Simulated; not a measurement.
# ZnO: response to strain, part 2 of 2

ZnO is deformed so: zz strain of -3 %. What stress and forces result, by LAPW, PAW and all-electron datasets made for the crystal?

DFT PBE; a database cell (COD). «Crystal datasets» are all-electron PAW datasets made for this crystal. The steps go on from the part before.

## (5) All-electron PAW on datasets made for the crystal

Contents of input.yaml:

```yaml
crystal:
  lattice:
    - [3.2493987239, 0.0, 0.0]
    - [-1.6246993619, 2.8140618419, 0.0]
    - [0.0, 0.0, 5.047686]
  atoms:
    - { symbol: Zn, position: [0.3333333333, 0.6666666667, 0.0] }
    - { symbol: Zn, position: [0.6666666667, 0.3333333333, 0.5] }
    - { symbol: O, position: [0.3333333333, 0.6666666667, 0.3821] }
    - { symbol: O, position: [0.6666666667, 0.3333333333, 0.8821] }
kpoints:
  mp_grid: { grid: [11, 11, 6] }
scf:
  occupations: { method: fermi_dirac, width: 0.02 }
hamiltonian:
  xc: pbe
  pseudopotentials: { kind: all_electron, datasets: crystal }
output:
  forces: true
  stress: true
  eigenvalues: true
  efg: { contact_densities: true }
```

Command:

```sh
$ dft run input.yaml --threads 1 --pin off --max-ram 4096MiB --backend cpu --events-out ev --progress --plain --runs-dir out
```

The log of the run:

```text
hamiltonian.pseudopotentials.datasets: crystal makes datasets for this crystal and solves the spheres of its atoms anew in each pass: cutoff 480.0 eV, the density's 1920.0 eV; for an error of 0.50 meV an atom under PBE, 2.0 meV for the cell; an energy difference from a run of another recipe may be off by several times the error for the cell, under r2SCAN by more, where some 0.1 meV an atom stays at smaller errors; O in spheres of 0.884 Å, 6 of its electrons in bands; Zn in spheres of 1.042 Å, 12 of its electrons in bands, 8 on its site; only band paths and densities of states list, in semicore columns, the levels of the semicore shells that are solved separately: 3s of Zn, 3p of Zn
Engine: dft
Pseudopotentials: kind: all_electron
Pseudopotential: Zn, paw, valence charge 20, recommended cutoff 480 eV (normal), Koelling and Harmon's equation, gaussian nucleus
Pseudopotential: O, paw, valence charge 6, recommended cutoff 480 eV (normal), Koelling and Harmon's equation, gaussian nucleus
Functional definition: PBE
  parameter kappa = 0.804
  parameter beta = 0.06672455060314922
  exchange = pbe_x(kappa = kappa, mu = beta*pi^2/3)
  correlation = pbe_c(beta = beta)
Crystal: 4 atoms, lattice volume = 46.156 Å³
Basis set: ecut = 480 eV, 1093 PW (Γ), exchange–correlation on 48×48×80 points (8 copies of the dense FFT grid, shifted against one another)
Bands: 22, of which v1, the nominal top of the filled ones, is band 18 counted from 1 (17 counted from 0)
Symmetry: 12 space group operations
Space group: P63mc (ITA 186), of the structure as read, at distance tolerance 3.6e-5 Å
k-points: 64 of 726 (time reversal used)
Non-local potential: Zn, projectors of the file, l = 0: 1, l = 1: 1, l = 2: 2
Non-local potential: O, projectors of the file, l = 0: 1, l = 1: 2
PAW form: soft (Blöchl's): semilocal exchange-correlation on the pseudo side does not see the compensation charge
PAW one-centre angular grid: Zn, 590 points (default); XC on its mesh's 1833 points in the sphere
PAW one-centre angular grid: O, 110 points (default); XC on its mesh's 1903 points in the sphere
Initial density: superposition of atomic densities (neutral atoms: chi_scale 0, normalization atom)
Initial wavefunctions: pseudopotential atomic-orbital guess
Functional: x = pbe(κ = 0.804, μ = 0.2195149727645171), c = pbe(β = 0.06672455060314922)
iter 1 solved again at ethr=3.21e-2 eV; its pass at ethr=1.00e-1 eV (dr2=1.16e1 eV) is discarded
SCF iter   1: F=—  HF=-101846.571170 eV  |F-HF|=—  |Δ(HF+E_count)|=         —  Δρ=1.58e-1  dr2=1.17e1  ethr=3.21e-2  ⟨swp⟩=2.0  Hψ=7149  notcnv=0
preconditioner: auto → Resta (q_TF=auto, 2.618 Å⁻¹)  ε∞=7.6  [insulator: Δε(μ)=1.677 eV  Ē_g=12.812 eV  σ=0.020 eV  W_gap=1.00  n_scr=22 (ndim 8)  ℏωp=32.8 eV  f_vac=0.000  D(μ)=0.00/eV (n_scr^D=0)  ε∞_Penn≈7.6]
iter 2 solved again at ethr=1.52e-3 eV; its pass at ethr=3.21e-2 eV (dr2=5.48e-1 eV) is discarded
SCF iter   2: F=—  HF=-101843.594618 eV  |F-HF|=—  |Δ(HF+E_count)|=    2.98e0  Δρ=4.45e-2  dr2=5.44e-1  ethr=1.52e-3  ⟨swp⟩=2.4  Hψ=6179  notcnv=0  defer=5
SCF iter   3: F=—  HF=-101843.479150 eV  |F-HF|=—  |Δ(HF+E_count)|=   1.15e-1  Δρ=2.58e-2  dr2=2.11e-1  ethr=1.51e-3  ⟨swp⟩=2.0  Hψ=2818  notcnv=0  defer=1
SCF iter   4: F=—  HF=-101843.480471 eV  |F-HF|=—  |Δ(HF+E_count)|=   1.32e-3  Δρ=1.33e-2  dr2=4.58e-2  ethr=5.85e-4  ⟨swp⟩=3.2  Hψ=4456  notcnv=0  defer=1
SCF iter   5: F=—  HF=-101843.453501 eV  |F-HF|=—  |Δ(HF+E_count)|=   2.70e-2  Δρ=3.39e-3  dr2=4.04e-3  ethr=1.27e-4  ⟨swp⟩=3.0  Hψ=3880  notcnv=0
SCF iter   6: F=—  HF=-101843.458407 eV  |F-HF|=—  |Δ(HF+E_count)|=   4.91e-3  Δρ=1.16e-3  dr2=5.38e-4  ethr=1.12e-5  ⟨swp⟩=3.0  Hψ=3219  notcnv=0  defer=2
SCF iter   7: F=—  HF=-101843.458600 eV  |F-HF|=—  |Δ(HF+E_count)|=   1.92e-4  Δρ=4.27e-4  dr2=7.55e-5  ethr=1.50e-6  ⟨swp⟩=3.0  Hψ=3623  notcnv=0
SCF iter   8: F=—  HF=-101843.458723 eV  |F-HF|=—  |Δ(HF+E_count)|=   1.23e-4  Δρ=7.83e-5  dr2=2.63e-6  ethr=2.10e-7  ⟨swp⟩=3.0  Hψ=3519  notcnv=0
SCF iter   9: F=—  HF=-101843.458725 eV  |F-HF|=—  |Δ(HF+E_count)|=   2.34e-6  Δρ=1.93e-5  dr2=1.27e-7  ethr=7.31e-9  ⟨swp⟩=3.0  Hψ=3114  notcnv=0
SCF iter  10: F=-101843.458725 eV  HF=-101843.458725 eV  |F-HF|=2.17e-9  |Δ(HF+E_count)|=   5.86e-8  Δρ=4.61e-6  dr2=8.23e-9  ethr=3.53e-10  ⟨swp⟩=3.0  Hψ=2987  notcnv=0
SCF 1 converged in 10 iterations: F = -101843.458726 eV  dr2 = 8.23e-9
  Residual-converged pass: ⟨swp⟩=3.0  Hψ=3240  notcnv=0  max |occ|·‖R‖ = 6.4e-6 eV (tolerance 6.7e-6 eV)  dr2=8.14e-9  dr2_onsite=4.03e-9  max |Δocc| = 7.5e-16
SCF converged after 10 iterations
Free energy (F): -101843.458726 eV
Harris-Foulkes:  -101843.458726 eV  (|F-HF|=2.17e-9)
Internal energy: -101843.458726 eV  (E = F + TS)
E sigma→0 (E₀):  -101843.458726 eV
Past the cutoff: the bands carry plane waves up to 1.75 times it, of which those up to 1.5 times it add -0.000163 eV an atom, each by itself; the spheres take 0.000218 eV an atom off the energy for waves past 1.75 times it
By the cutoff:   a pressure is off by up to 0.008 GPa (1.2 times the spheres' own share and the shells' term, over an atom's volume, and 0.004 GPa: a bound that held against runs at twice the plane waves)
Past the cutoffs: a stress includes 0.0027 GPa for waves and charges beyond them, in addition to the slope of what the spheres take
In the spheres:  the bands' charges fall short by 8.9e-7 e at most (sound up to 1e-3), those of shells solved beside the bands by 8.8e-8 e (sound up to 5e-4)
Fermi energy:    10.024422 eV
--- Per-component energies (eV) ---
  The terms above E_closure are by the made datasets' own strengths, without shells solved beside the bands.
--- Forces (eV/Å), atoms counted from 1 ---
  atom   1  Zn     0.00000000     0.00000000    -0.31936295
  atom   2  Zn    -0.00000000    -0.00000000    -0.31936295
  atom   3  O     -0.00000000    -0.00000000     0.31936360
  atom   4  O      0.00000000     0.00000000     0.31936360
  max |Σ_I F_I| component: 1.30e-6 eV/Å
--- Stress (GPa, compression-positive) ---
        7.168795       0.000000       0.000000
        0.000000       7.168795      -0.000000
        0.000000      -0.000000      15.214449
  P = ⅓ Tr σ = 9.8507 GPa (98.507 kbar)
  It holds what live shells' own plane waves past their cutoff add
--- PAW observables at the nuclei: V_zz in 10²¹ V/m², potentials from the cell's mean, atoms counted from 1 ---
  atom   1  Zn V_zz =    -0.634965   η = 0.0000   by run symmetry: allowed
            electrostatic potential = -3945.225763 V   contact ρ = 166663.206898 e/Å³
  atom   2  Zn V_zz =    -0.634965   η = 0.0000   by run symmetry: allowed
            electrostatic potential = -3945.225763 V   contact ρ = 166663.206898 e/Å³
  atom   3  O  V_zz =    -0.655723   η = 0.0000   by run symmetry: allowed
            electrostatic potential = -624.361271 V   contact ρ = 2157.174713 e/Å³
  atom   4  O  V_zz =    -0.655723   η = 0.0000   by run symmetry: allowed
            electrostatic potential = -624.361271 V   contact ρ = 2157.174713 e/Å³
--- Band table (eV; the first three rows and the last of 64) ---
  k-point 0: bands = ["-8.7219", "-7.8920", "3.7406", "3.7406", "3.8173", "3.8361", "3.9496", "3.9496", "4.9770", "4.9770", "5.2270", "5.2270", "5.4999", "8.6684", "8.6684", "9.5255", "9.5630", "9.5630", "10.4655", "14.8356"]
  k-point 1: bands = ["-8.6690", "-7.9502", "3.6933", "3.7460", "3.7460", "3.7526", "3.9259", "3.9259", "5.0015", "5.0015", "5.2191", "5.2191", "5.8466", "8.7300", "8.7300", "8.9868", "9.5053", "9.5053", "11.1161", "14.6372"]
  k-point 2: bands = ["-8.5223", "-8.1073", "3.5170", "3.6079", "3.7668", "3.7668", "3.8696", "3.8696", "5.0629", "5.0629", "5.1898", "5.1898", "6.5862", "8.2140", "8.8974", "8.8974", "9.3456", "9.3456", "12.1485", "14.0597"]
  k-point 63: bands = ["-7.8154", "-7.8154", "3.5741", "3.5741", "3.9950", "3.9950", "4.4527", "4.4527", "5.0274", "5.0274", "5.5246", "5.5246", "5.8595", "5.8595", "6.8984", "6.8984", "8.4112", "8.4112", "17.2034", "17.2034"]
```

It took 18 s on 1 thread of Intel Xeon 6975P-C (Granite Rapids), shared host; peak memory 0.91 GiB.

Result: pressure 9.85 GPa; gap on the k mesh 0.90 eV; largest force 0.319 eV/Å; Vzz Zn1 -0.63 (η = 0.00), O3 -0.66 (η = 0.00) (10²¹ V/m²).

## (6) Side by side

Stress (GPa, compression positive):

```tsv
method	xx	yy	zz	yz	xz	xy
LAPW	7.17	7.17	15.21	0.00	0.00	0.00
PAW	7.27	7.27	15.31	0.00	0.00	0.00
crystal datasets	7.17	7.17	15.21	0.00	0.00	0.00
```

Forces (eV/Å):

```tsv
atom	LAPW x	LAPW y	LAPW z	PAW x	PAW y	PAW z	crystal datasets x	crystal datasets y	crystal datasets z
Zn1	0.000	0.000	-0.319	0.000	0.000	-0.320	0.000	0.000	-0.319
Zn2	0.000	0.000	-0.319	0.000	0.000	-0.320	0.000	0.000	-0.319
O3	0.000	0.000	0.319	0.000	0.000	0.320	0.000	0.000	0.319
O4	0.000	0.000	0.319	0.000	0.000	0.320	0.000	0.000	0.319
```

| method | pressure (GPa) | gap on the k mesh (eV) | largest force (eV/Å) | Vzz Zn1 (10²¹ V/m²) | Vzz O3 (10²¹ V/m²) | SCF cycles, all passes |
| --- | --- | --- | --- | --- | --- | --- |
| LAPW | 9.85 | 0.90 | 0.319 | – | – | 9 |
| PAW | 9.95 | 0.88 | 0.320 | -0.64 | -0.67 | 6 |
| crystal datasets | 9.85 | 0.90 | 0.319 | -0.63 | -0.66 | 10 |

## (7) Results

The summary covers parts 1 to 2.

| quantity | value |
| --- | --- |
| pressure | LAPW 9.85, PAW 9.95, crystal datasets 9.85 GPa |
| largest shear or deviatoric stress (LAPW) | 5.36 GPa |

The largest part of the stress beyond the pressure is 5.36 GPa in size, in the zz component; the atoms are carried along and not relaxed. No run of the undeformed cell stands beside it, so the pressure holds what the given cell had before the change. PAW: stress within 0.10 GPa of LAPW, forces within 1 meV/Å. Crystal datasets: stress within 0.01 GPa of LAPW, forces within 1 meV/Å.
